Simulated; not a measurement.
# LuP3O9: field gradients as cell or settings change, part 2 of 4

More tests of how the quadrupolar parameters of LuP3O9 respond to changes of cell, atoms or settings. The cell is a computed entry of the Materials Project. Its positions were relaxed in an earlier run. Planned: a check of ecutrho_ratio; x stretched by -4 %, ions relaxed; atom 15 (O) moved by 0.10 Å; a check of method with width with chi_scale.

DFT, PBE, plane-wave PAW, default files, scalar-relativistic, as far as a step names no other. The steps go on from the part before.

**3. X stretched by -4 %, ions relaxed**

The input, input.yaml:

```yaml
crystal:
  lattice:
    - [6.6884223746, -3.3346705, 0.0]
    - [6.6884223746, 3.3346705, 0.0]
    - [-5.7493607882, 0.0, 7.8751620752]
  atoms:
    - { symbol: Lu, position: [0.3974841891, 0.8590198056, 0.356969201] }
    - { symbol: Lu, position: [0.8590198056, 0.3974841891, 0.856969201] }
    - { symbol: P, position: [0.4468006892, 0.291960169, 0.0797498043] }
    - { symbol: P, position: [0.8958671153, 0.0627031978, 0.0244976874] }
    - { symbol: P, position: [0.0627031978, 0.8958671153, 0.5244976874] }
    - { symbol: P, position: [0.8824264613, 0.6744985992, 0.6904954872] }
    - { symbol: P, position: [0.291960169, 0.4468006892, 0.5797498043] }
    - { symbol: P, position: [0.6744985992, 0.8824264613, 0.1904954872] }
    - { symbol: O, position: [0.0393421697, 0.0117328286, 0.1901105446] }
    - { symbol: O, position: [0.6296645006, 0.1265255082, 0.9744720257] }
    - { symbol: O, position: [0.1199330723, 0.4770099108, 0.6436285586] }
    - { symbol: O, position: [0.8207366532, 0.9833243948, 0.3787779269] }
    - { symbol: O, position: [0.2093437042, 0.3623045287, 0.9521010498] }
    - { symbol: O, position: [0.0117328286, 0.0393421697, 0.6901105446] }
    - { symbol: O, position: [0.895215206, 0.2442483417, 0.0074822674] }
    - { symbol: O, position: [0.2442483417, 0.895215206, 0.5074822674] }
    - { symbol: O, position: [0.505533693, 0.4788452828, 0.2314578751] }
    - { symbol: O, position: [0.4770099108, 0.1199330723, 0.1436285586] }
    - { symbol: O, position: [0.1265255082, 0.6296645006, 0.4744720257] }
    - { symbol: O, position: [0.7189064824, 0.8217976173, 0.5744581027] }
    - { symbol: O, position: [0.790918687, 0.5544572221, 0.6937004795] }
    - { symbol: O, position: [0.3623045287, 0.2093437042, 0.4521010498] }
    - { symbol: O, position: [0.4788452828, 0.505533693, 0.7314578751] }
    - { symbol: O, position: [0.9833243948, 0.8207366532, 0.8787779269] }
    - { symbol: O, position: [0.5544572221, 0.790918687, 0.1937004795] }
    - { symbol: O, position: [0.8217976173, 0.7189064824, 0.0744581027] }
kpoints:
  mp_grid: { grid: [4, 4, 3] }
scf:
  occupations: { method: fermi_dirac, width: 0.02 }
hamiltonian:
  xc: pbe
  pseudopotentials: { kind: paw }
output:
  forces: true
  stress: true
  populations: true
  efg:
    quadrupole_moments_barn: { Lu: 3.49, O: -0.02558 }
    contact_densities: true
relax:
  f_tol: 0.02
  max_steps: 60
```

Started as:

```
$ dft run input.yaml --threads 4 --pin off --max-ram 8192MiB --backend cpu --events-out ev --progress --plain --runs-dir out
```

The log of the run:

```text
Warning: output.stress: scf.convergence.dr2_threshold = 1e-7 eV (the SCF's general default) is looser than the 2.6e-9 eV advised for a printed stress (1e-10 eV for each atom of the cell: 26). What an SCF threshold leaves in a stress goes as its square root, and in the free energy as the threshold itself, and one threshold admits the most on a small cell: of the crystals measured, under no hybrid functional and no lock of the moments, on runs that ended without the residual-converged pass, on stresses that held no estimate of that error, the worst erred by over 100 MPa in a component at 1e-7 eV an atom and by under 5 at 1e-10. Every solve of this run answers to scf.convergence.dr2_threshold, and the tensor of one is reported: a single SCF on the reported geometry and on this run's grids (its basis.xc_grid and basis.ecutrho_ratio typed), with scf.convergence.dr2_threshold at 2.6e-9 eV or tighter, prints it and tightens no other solve. Else set scf.convergence.dr2_threshold to 2.6e-9 eV or tighter. The threshold is an SCF's pass mark: one that does not reach it within its budget of iterations ends unconverged, or closes short of it on a stop that the run arms, and scf.convergence.dr2_threshold's page says what that costs each kind of run
Warning: RAYON_NUM_THREADS=4 ignored (pool sized by the plan → 4); use --threads N
Lu: projections on atomic orbitals take those of the free atom [Kr 4d10] 4f14 5s2 5p6 5d1 6s2, of charge +0.00 (hamiltonian.pseudopotentials.projection_atoms); the dataset's partial waves leave at most 5.1e-5 of an orbital's norm unspanned inside its sphere
Lu: output.efg is read without spin–orbit coupling, which moves field gradients at and beside such atoms by some per cent and up to a factor of two; PAW files take it under magnetization.noncollinear and magnetization.spin_orbit
Engine: dft, x86_64-unknown-linux-gnu
Pseudopotentials: kind: paw
Pseudopotential: Lu, paw, valence charge 25, recommended cutoff 420 eV (normal), Lu.paw
Pseudopotential: P, paw, valence charge 5, recommended cutoff 420 eV (normal), P.paw
Pseudopotential: O, paw, valence charge 6, recommended cutoff 420 eV (normal), O.paw
Functional definition: PBE
  parameter kappa = 0.804
  parameter beta = 0.06672455060314922
  exchange = pbe_x(kappa = kappa, mu = beta*pi^2/3)
  correlation = pbe_c(beta = beta)
Crystal: 26 atoms, lattice volume = 351.290 Å³
Basis set: ecut = 420 eV, 6881 PW (Γ), exchange–correlation on 100×100×144 points (8 copies of the dense FFT grid, shifted against one another)
Bands: 120, of which v1, the nominal top of the filled ones, is band 94 counted from 1 (93 counted from 0)
Symmetry: 2 space group operations
Space group: Cc (ITA 9), of the structure as read, at distance tolerance 7.1e-5 Å
k-points: 17 of 48 (time reversal used)
Non-local potential: Lu, projectors of the file, l = 0: 3, l = 1: 2, l = 2: 2, l = 3: 3
Non-local potential: P, projectors of the file, l = 0: 2, l = 1: 2, l = 2: 2
Non-local potential: O, projectors of the file, l = 0: 2, l = 1: 2, l = 2: 1
PAW form: soft (Blöchl's): semilocal exchange-correlation on the pseudo side does not see the compensation charge
PAW one-centre angular grid: Lu, 590 points (default); XC on 64 Gauss nodes
PAW one-centre angular grid: P, 110 points (default); XC on 64 Gauss nodes
PAW one-centre angular grid: O, 110 points (default); XC on 64 Gauss nodes
Initial density: superposition of atomic densities (neutral atoms: chi_scale 0, normalization atom), corrected by the library's trained network
Initial wavefunctions: pseudopotential atomic-orbital guess
Functional: x = pbe(κ = 0.804, μ = 0.2195149727645171), c = pbe(β = 0.06672455060314922)
SCF iter   1: F=—  HF=-44231.957922 eV  |F-HF|=—  |Δ(HF+E_count)|=         —  Δρ=2.45e-3  dr2=2.78e-2  ethr=1.77e-3  ⟨swp⟩=8.0  Hψ=10488  notcnv=0  defer=191
preconditioner: auto → Resta (q_TF=auto, 2.458 Å⁻¹)  ε∞=3.7  [insulator: Δε(μ)=5.835 eV  Ē_g=16.351 eV  σ=0.020 eV  W_gap=1.00  n_scr=82 (ndim 8)  ℏωp=26.9 eV  f_vac=0.208  D(μ)=0.00/eV (n_scr^D=0)  ε∞_Penn≈3.7]
SCF iter   2: F=—  HF=-44231.959595 eV  |F-HF|=—  |Δ(HF+E_count)|=   1.67e-3  Δρ=1.32e-3  dr2=6.63e-3  ethr=1.48e-5  ⟨swp⟩=3.0  Hψ=4123  notcnv=0  defer=298
SCF iter   3: F=—  HF=-44231.960273 eV  |F-HF|=—  |Δ(HF+E_count)|=   6.77e-4  Δρ=5.46e-4  dr2=1.36e-3  ethr=3.52e-6  ⟨swp⟩=2.6  Hψ=3067  notcnv=0  defer=298
SCF iter   4: F=—  HF=-44231.960201 eV  |F-HF|=—  |Δ(HF+E_count)|=   7.20e-5  Δρ=1.92e-4  dr2=1.47e-4  ethr=7.24e-7  ⟨swp⟩=3.0  Hψ=3485  notcnv=0  defer=298
SCF iter   5: F=—  HF=-44231.960253 eV  |F-HF|=—  |Δ(HF+E_count)|=   5.18e-5  Δρ=1.05e-4  dr2=3.82e-5  ethr=7.82e-8  ⟨swp⟩=2.6  Hψ=3427  notcnv=0  defer=298
SCF iter   6: F=-44231.960203 eV  HF=-44231.960209 eV  |F-HF|=5.96e-6  |Δ(HF+E_count)|=   4.39e-5  Δρ=3.98e-5  dr2=6.46e-6  ethr=5.32e-9  ⟨swp⟩=7.8  Hψ=8766  notcnv=0
SCF 1 converged in 6 iterations: F = -44231.960203 eV  dr2 = 6.46e-6
relax step   1: F+E_penalty+E_count = -44231.96020279 eV  Δ(F+E_penalty+E_count) = +0.000e0 eV  max|allowed force component| = 3.438e0 eV/Å  Δτ_max = 0.0000 Å  (6 SCF iters, dr2 threshold 1.00e-5 eV, accepted)
Initial density: handed on by an earlier stage of this run
Initial wavefunctions: those handed on with the density
iter 1 solved again at ethr=3.94e-5 eV; its pass at ethr=3.10e-3 eV (dr2=7.40e-2 eV) is discarded
SCF iter   1: F=—  HF=-44232.311351 eV  |F-HF|=—  |Δ(HF+E_count)|=         —  Δρ=6.25e-3  dr2=7.77e-2  ethr=3.94e-5  ⟨swp⟩=3.0  Hψ=7952  notcnv=0  defer=300
preconditioner: auto → Resta (q_TF=auto, 2.458 Å⁻¹)  ε∞=3.7  [insulator: Δε(μ)=5.794 eV  Ē_g=16.281 eV  σ=0.020 eV  W_gap=1.00  n_scr=82 (ndim 8)  ℏωp=26.9 eV  f_vac=0.205  D(μ)=0.00/eV (n_scr^D=0)  ε∞_Penn≈3.7]
SCF iter   2: F=—  HF=-44232.292206 eV  |F-HF|=—  |Δ(HF+E_count)|=   1.91e-2  Δρ=2.96e-3  dr2=1.73e-2  ethr=3.94e-5  ⟨swp⟩=3.5  Hψ=3254  notcnv=0  defer=300
SCF iter   3: F=—  HF=-44232.288479 eV  |F-HF|=—  |Δ(HF+E_count)|=   3.73e-3  Δρ=1.00e-3  dr2=2.29e-3  ethr=9.22e-6  ⟨swp⟩=2.7  Hψ=3154  notcnv=0  defer=300
SCF iter   4: F=—  HF=-44232.288130 eV  |F-HF|=—  |Δ(HF+E_count)|=   3.49e-4  Δρ=2.93e-4  dr2=2.79e-4  ethr=1.22e-6  ⟨swp⟩=2.9  Hψ=3241  notcnv=0  defer=300
SCF iter   5: F=—  HF=-44232.288128 eV  |F-HF|=—  |Δ(HF+E_count)|=   1.60e-6  Δρ=1.29e-4  dr2=5.53e-5  ethr=5.32e-8  ⟨swp⟩=5.1  Hψ=8789  notcnv=0
SCF iter   6: F=-44232.288101 eV  HF=-44232.288097 eV  |F-HF|=4.42e-6  |Δ(HF+E_count)|=   3.12e-5  Δρ=6.46e-5  dr2=1.78e-5  ethr=2.94e-8  ⟨swp⟩=5.1  Hψ=7443  notcnv=0
SCF 2 converged in 6 iterations: F = -44232.288101 eV  dr2 = 1.78e-5
relax step   2: F+E_penalty+E_count = -44232.28810122 eV  Δ(F+E_penalty+E_count) = -3.279e-1 eV  max|allowed force component| = 1.804e0 eV/Å  Δτ_max = 0.0559 Å  (6 SCF iters, dr2 threshold 1.00e-4 eV, accepted)
SCF iter   1: F=—  HF=-44232.502787 eV  |F-HF|=—  |Δ(HF+E_count)|=         —  Δρ=8.20e-3  dr2=1.34e-1  ethr=7.86e-4  ⟨swp⟩=5.0  Hψ=5013  notcnv=0  defer=301
preconditioner: auto → Resta (q_TF=auto, 2.458 Å⁻¹)  ε∞=3.8  [insulator: Δε(μ)=5.666 eV  Ē_g=16.127 eV  σ=0.020 eV  W_gap=1.00  n_scr=82 (ndim 8)  ℏωp=26.9 eV  f_vac=0.198  D(μ)=0.00/eV (n_scr^D=0)  ε∞_Penn≈3.8]
SCF iter   2: F=—  HF=-44232.467433 eV  |F-HF|=—  |Δ(HF+E_count)|=   3.54e-2  Δρ=3.95e-3  dr2=3.20e-2  ethr=7.13e-5  ⟨swp⟩=3.4  Hψ=3497  notcnv=0  defer=303
SCF iter   3: F=—  HF=-44232.460265 eV  |F-HF|=—  |Δ(HF+E_count)|=   7.17e-3  Δρ=1.21e-3  dr2=3.53e-3  ethr=1.70e-5  ⟨swp⟩=3.0  Hψ=3433  notcnv=0  defer=303
SCF iter   4: F=—  HF=-44232.459783 eV  |F-HF|=—  |Δ(HF+E_count)|=   4.82e-4  Δρ=4.14e-4  dr2=4.94e-4  ethr=1.88e-6  ⟨swp⟩=2.9  Hψ=3262  notcnv=0  defer=303
SCF iter   5: F=—  HF=-44232.459757 eV  |F-HF|=—  |Δ(HF+E_count)|=   2.59e-5  Δρ=1.57e-4  dr2=9.68e-5  ethr=5.32e-8  ⟨swp⟩=5.2  Hψ=9001  notcnv=0
SCF iter   6: F=-44232.459728 eV  HF=-44232.459724 eV  |F-HF|=4.05e-6  |Δ(HF+E_count)|=   3.40e-5  Δρ=8.60e-5  dr2=3.15e-5  ethr=5.15e-8  ⟨swp⟩=5.9  Hψ=7618  notcnv=0
SCF 3 converged in 6 iterations: F = -44232.459728 eV  dr2 = 3.15e-5
relax step   3: F+E_penalty+E_count = -44232.45972756 eV  Δ(F+E_penalty+E_count) = -1.716e-1 eV  max|allowed force component| = 2.279e-1 eV/Å  Δτ_max = 0.0750 Å  (6 SCF iters, dr2 threshold 1.00e-4 eV, accepted)
[... 10 lines left out ...]
relax step   4: F+E_penalty+E_count = -44232.45688150 eV  Δ(F+E_penalty+E_count) = +2.846e-3 eV  max|allowed force component| = 4.330e-1 eV/Å  Δτ_max = 0.0602 Å  (8 SCF iters, dr2 threshold 3.25e-6 eV, rejected (line search))
[... 11 lines left out ...]
relax step   5: F+E_penalty+E_count = -44232.47876688 eV  Δ(F+E_penalty+E_count) = -1.904e-2 eV  max|allowed force component| = 1.022e-1 eV/Å  Δτ_max = 0.0297 Å  (9 SCF iters, accepted)
[... 9 lines left out ...]
relax step   6: F+E_penalty+E_count = -44232.47914665 eV  Δ(F+E_penalty+E_count) = -3.798e-4 eV  max|allowed force component| = 1.576e-1 eV/Å  Δτ_max = 0.0182 Å  (7 SCF iters, dr2 threshold 6.52e-7 eV, accepted)
[... 8 lines left out ...]
relax step   7: F+E_penalty+E_count = -44232.48624206 eV  Δ(F+E_penalty+E_count) = -7.095e-3 eV  max|allowed force component| = 4.281e-2 eV/Å  Δτ_max = 0.0218 Å  (6 SCF iters, dr2 threshold 4.99e-6 eV, accepted)
[... 8 lines left out ...]
relax step   8: F+E_penalty+E_count = -44232.48687849 eV  Δ(F+E_penalty+E_count) = -6.364e-4 eV  max|allowed force component| = 3.248e-2 eV/Å  Δτ_max = 0.0035 Å  (6 SCF iters, accepted)
[... 9 lines left out ...]
relax step   9: F+E_penalty+E_count = -44232.48736147 eV  Δ(F+E_penalty+E_count) = -4.830e-4 eV  max|allowed force component| = 2.371e-2 eV/Å  Δτ_max = 0.0131 Å  (7 SCF iters, accepted)
SCF iter   1: F=—  HF=-44232.487567 eV  |F-HF|=—  |Δ(HF+E_count)|=         —  Δρ=4.51e-4  dr2=3.51e-4  ethr=1.61e-6  ⟨swp⟩=2.7  Hψ=4146  notcnv=0  defer=308
preconditioner: auto → Resta (q_TF=auto, 2.458 Å⁻¹)  ε∞=3.8  [insulator: Δε(μ)=5.647 eV  Ē_g=16.129 eV  σ=0.020 eV  W_gap=1.00  n_scr=82 (ndim 8)  ℏωp=26.9 eV  f_vac=0.194  D(μ)=0.00/eV (n_scr^D=0)  ε∞_Penn≈3.8]
SCF iter   2: F=—  HF=-44232.487501 eV  |F-HF|=—  |Δ(HF+E_count)|=   6.54e-5  Δρ=2.38e-4  dr2=9.65e-5  ethr=1.87e-7  ⟨swp⟩=2.8  Hψ=3916  notcnv=0  defer=308
SCF iter   3: F=—  HF=-44232.487465 eV  |F-HF|=—  |Δ(HF+E_count)|=   3.66e-5  Δρ=6.94e-5  dr2=1.23e-5  ethr=5.13e-8  ⟨swp⟩=2.0  Hψ=2904  notcnv=0  defer=308
SCF iter   4: F=—  HF=-44232.487463 eV  |F-HF|=—  |Δ(HF+E_count)|=   2.18e-6  Δρ=2.24e-5  dr2=1.33e-6  ethr=6.52e-9  ⟨swp⟩=3.0  Hψ=3228  notcnv=0  defer=308
SCF iter   5: F=—  HF=-44232.487463 eV  |F-HF|=—  |Δ(HF+E_count)|=   4.83e-8  Δρ=6.45e-6  dr2=1.67e-7  ethr=7.07e-10  ⟨swp⟩=2.5  Hψ=2964  notcnv=0  defer=308
SCF iter   6: F=—  HF=-44232.487463 eV  |F-HF|=—  |Δ(HF+E_count)|=   1.27e-7  Δρ=4.83e-6  dr2=7.23e-8  ethr=5.32e-11  ⟨swp⟩=6.7  Hψ=8234  notcnv=0
SCF iter   7: F=-44232.487463 eV  HF=-44232.487463 eV  |F-HF|=3.45e-9  |Δ(HF+E_count)|=   6.63e-8  Δρ=1.42e-6  dr2=7.90e-9  ethr=3.85e-11  ⟨swp⟩=5.9  Hψ=7697  notcnv=0
SCF 10 converged in 7 iterations: F = -44232.487463 eV  dr2 = 7.90e-9
relax step  10: F+E_penalty+E_count = -44232.48746269 eV  Δ(F+E_penalty+E_count) = -1.012e-4 eV  max|allowed force component| = 7.662e-3 eV/Å  Δτ_max = 0.0045 Å  (7 SCF iters, accepted)
NSCF: frozen V_eff on 17 k-points
the band table was solved once a step of the walk had ended and its energy, with any forces and stress, was formed, with the checks that follow a solve (11102 applications of the Hamiltonian). They found nothing against the state; the energy, forces and stress were not computed again (output.eigenvalues in the input reference)
SCF converged after 7 iterations
Free energy (F): -44232.487463 eV
Harris-Foulkes:  -44232.487463 eV  (|F-HF|=3.45e-9)
Internal energy: -44232.487463 eV  (E = F + TS)
E sigma→0 (E₀):  -44232.487463 eV
Fermi energy:    6.681860 eV
--- Per-component energies (eV) ---
[... 14 lines left out ...]
--- Forces (eV/Å), atoms counted from 1 ---
  atom   1  Lu    -0.00063473    -0.00436091     0.00353475
  atom   2  Lu    -0.00063473     0.00436091     0.00353475
  atom   3  P     -0.00283871     0.00766190     0.00288673
  atom   4  P      0.00215738    -0.00545558    -0.00040987
  atom   5  P      0.00215738     0.00545558    -0.00040987
  atom   6  P     -0.00547290    -0.00194773    -0.00667219
[... 20 lines left out ...]
  max |Σ_I F_I| component: 6.28e-5 eV/Å
--- Stress (GPa, compression-positive) ---
        7.393333       0.000000      -1.237068
        0.000000       3.817369      -0.000000
       -1.237070      -0.000000       3.038096
  P = ⅓ Tr σ = 4.7496 GPa (47.496 kbar)
--- PAW observables at the nuclei: V_zz in 10²¹ V/m², potentials from the cell's mean, atoms counted from 1 ---
  atom   1  Lu V_zz =    -9.477885   η = 0.5887   by run symmetry: allowed   C_q = -799.8181 MHz
            electrostatic potential = -13862.279975 V   contact ρ = 6964812.943596 e/Å³
  atom   2  Lu V_zz =    -9.477885   η = 0.5887   by run symmetry: allowed   C_q = -799.8181 MHz
            electrostatic potential = -13862.279975 V   contact ρ = 6964812.943596 e/Å³
  atom   3  P  V_zz =    -6.559312   η = 0.7305   by run symmetry: allowed
            electrostatic potential = -1488.135902 V   contact ρ = 16007.357220 e/Å³
  atom   4  P  V_zz =    -6.576114   η = 0.6113   by run symmetry: allowed
            electrostatic potential = -1488.070743 V   contact ρ = 16007.340733 e/Å³
  atom   5  P  V_zz =    -6.576114   η = 0.6113   by run symmetry: allowed
            electrostatic potential = -1488.070743 V   contact ρ = 16007.340733 e/Å³
  atom   6  P  V_zz =    -6.383940   η = 0.5502   by run symmetry: allowed
            electrostatic potential = -1488.184845 V   contact ρ = 16007.470597 e/Å³
  atom   7  P  V_zz =    -6.559312   η = 0.7305   by run symmetry: allowed
            electrostatic potential = -1488.135902 V   contact ρ = 16007.357220 e/Å³
  atom   8  P  V_zz =    -6.383940   η = 0.5502   by run symmetry: allowed
            electrostatic potential = -1488.184845 V   contact ρ = 16007.470597 e/Å³
  atom   9  O  V_zz =    +9.145323   η = 0.3220   by run symmetry: allowed   C_q = -5.6566 MHz
            electrostatic potential = -620.559124 V   contact ρ = 2156.280774 e/Å³
  atom  10  O  V_zz =   +13.782514   η = 0.4293   by run symmetry: allowed   C_q = -8.5248 MHz
            electrostatic potential = -618.836076 V   contact ρ = 2155.123663 e/Å³
  atom  11  O  V_zz =   +13.664952   η = 0.4275   by run symmetry: allowed   C_q = -8.4521 MHz
            electrostatic potential = -618.951116 V   contact ρ = 2155.078777 e/Å³
  atom  12  O  V_zz =   +14.543471   η = 0.3903   by run symmetry: allowed   C_q = -8.9955 MHz
            electrostatic potential = -618.861110 V   contact ρ = 2154.602856 e/Å³
  atom  13  O  V_zz =    +9.247262   η = 0.2282   by run symmetry: allowed   C_q = -5.7196 MHz
            electrostatic potential = -620.687912 V   contact ρ = 2156.251729 e/Å³
  atom  14  O  V_zz =    +9.145323   η = 0.3220   by run symmetry: allowed   C_q = -5.6566 MHz
            electrostatic potential = -620.559124 V   contact ρ = 2156.280774 e/Å³
  atom  15  O  V_zz =    +8.751487   η = 0.0228   by run symmetry: allowed   C_q = -5.4130 MHz
            electrostatic potential = -620.577936 V   contact ρ = 2156.301902 e/Å³
  atom  16  O  V_zz =    +8.751487   η = 0.0228   by run symmetry: allowed   C_q = -5.4130 MHz
            electrostatic potential = -620.577936 V   contact ρ = 2156.301902 e/Å³
  atom  17  O  V_zz =    +9.148588   η = 0.1250   by run symmetry: allowed   C_q = -5.6586 MHz
            electrostatic potential = -620.479165 V   contact ρ = 2156.366459 e/Å³
  atom  18  O  V_zz =   +13.664952   η = 0.4275   by run symmetry: allowed   C_q = -8.4521 MHz
            electrostatic potential = -618.951116 V   contact ρ = 2155.078777 e/Å³
  atom  19  O  V_zz =   +13.782514   η = 0.4293   by run symmetry: allowed   C_q = -8.5248 MHz
            electrostatic potential = -618.836076 V   contact ρ = 2155.123663 e/Å³
  atom  20  O  V_zz =    +8.593930   η = 0.1155   by run symmetry: allowed   C_q = -5.3155 MHz
            electrostatic potential = -620.610640 V   contact ρ = 2156.636190 e/Å³
  atom  21  O  V_zz =    +8.455038   η = 0.1047   by run symmetry: allowed   C_q = -5.2296 MHz
            electrostatic potential = -620.639819 V   contact ρ = 2156.594115 e/Å³
  atom  22  O  V_zz =    +9.247262   η = 0.2282   by run symmetry: allowed   C_q = -5.7196 MHz
            electrostatic potential = -620.687912 V   contact ρ = 2156.251729 e/Å³
  atom  23  O  V_zz =    +9.148588   η = 0.1250   by run symmetry: allowed   C_q = -5.6586 MHz
            electrostatic potential = -620.479165 V   contact ρ = 2156.366459 e/Å³
  atom  24  O  V_zz =   +14.543471   η = 0.3903   by run symmetry: allowed   C_q = -8.9955 MHz
            electrostatic potential = -618.861110 V   contact ρ = 2154.602856 e/Å³
  atom  25  O  V_zz =    +8.455038   η = 0.1047   by run symmetry: allowed   C_q = -5.2296 MHz
            electrostatic potential = -620.639819 V   contact ρ = 2156.594115 e/Å³
  atom  26  O  V_zz =    +8.593930   η = 0.1155   by run symmetry: allowed   C_q = -5.3155 MHz
            electrostatic potential = -620.610640 V   contact ρ = 2156.636190 e/Å³
--- Band table (eV; the first three rows and the last of 17) ---
[... 4 lines left out ...]
--- Relaxed structure (10 steps of the walk, 9 accepted, 0 SCFs on fresh bases) ---
  F+E_penalty+E_count = -44232.48746269 eV   max|allowed force component| = 7.662e-3 eV/Å
  atoms:
[... 26 lines left out ...]
--- Löwdin populations: 26 sites ---
  site symbol       q [e]
[... 26 lines left out ...]
  spilling = 0.012760 (of n_electrons = 188.000000)
```

Wall time 73 s (4 threads of an x86-64 CPU, shared host); peak memory 1.7 GiB.

Relaxation path:

```csv
step,energy change (eV),largest force component (eV/Å)
1,0.0000,3.438
2,-0.3279,1.804
3,-0.4995,0.228
4 (rejected),-0.4967,0.433
5,-0.5186,0.102
6,-0.5189,0.158
7,-0.5260,0.043
8,-0.5267,0.032
9,-0.5272,0.024
10,-0.5273,0.008
```

Atom 16 and its like (O) moved farthest, 0.163 Å; the mean move was 0.076 Å.

The run ends with gap on the mesh 5.65 eV, largest force 0.009 eV/Å, pressure 4.7 GPa.

Against step 1 (V_zz in 10²¹ V/m²):

```csv
site,atoms,"V_zz, PBE relaxed","V_zz, changed cell","η, PBE relaxed","η, changed cell"
Lu,"1, 2",-6.76,-9.48,0.72,0.59
P3,"3, 7",-6.54,-6.56,0.72,0.73
P4,"4, 5",-6.59,-6.58,0.59,0.61
P6,"6, 8",-6.36,-6.38,0.56,0.55
O9,"9, 14",9.25,9.15,0.27,0.32
O10,"10, 19",13.85,13.78,0.42,0.43
O11,"11, 18",14.12,13.66,0.37,0.43
O12,"12, 24",14.55,14.54,0.38,0.39
O13,"13, 22",9.25,9.25,0.19,0.23
O15,"15, 16",9.16,8.75,0.01,0.02
O17,"17, 23",9.25,9.15,0.08,0.13
O20,"20, 26",8.78,8.59,0.10,0.12
O21,"21, 25",8.97,8.46,0.15,0.10
```

The sizes of the gradients above 0.15 moved by 1.1 % in the median, 40 % at the site that moves most (small gradients counted from 0.15; Lu, -6.76 to -9.48).

(Part 2 of 4 ends here.)
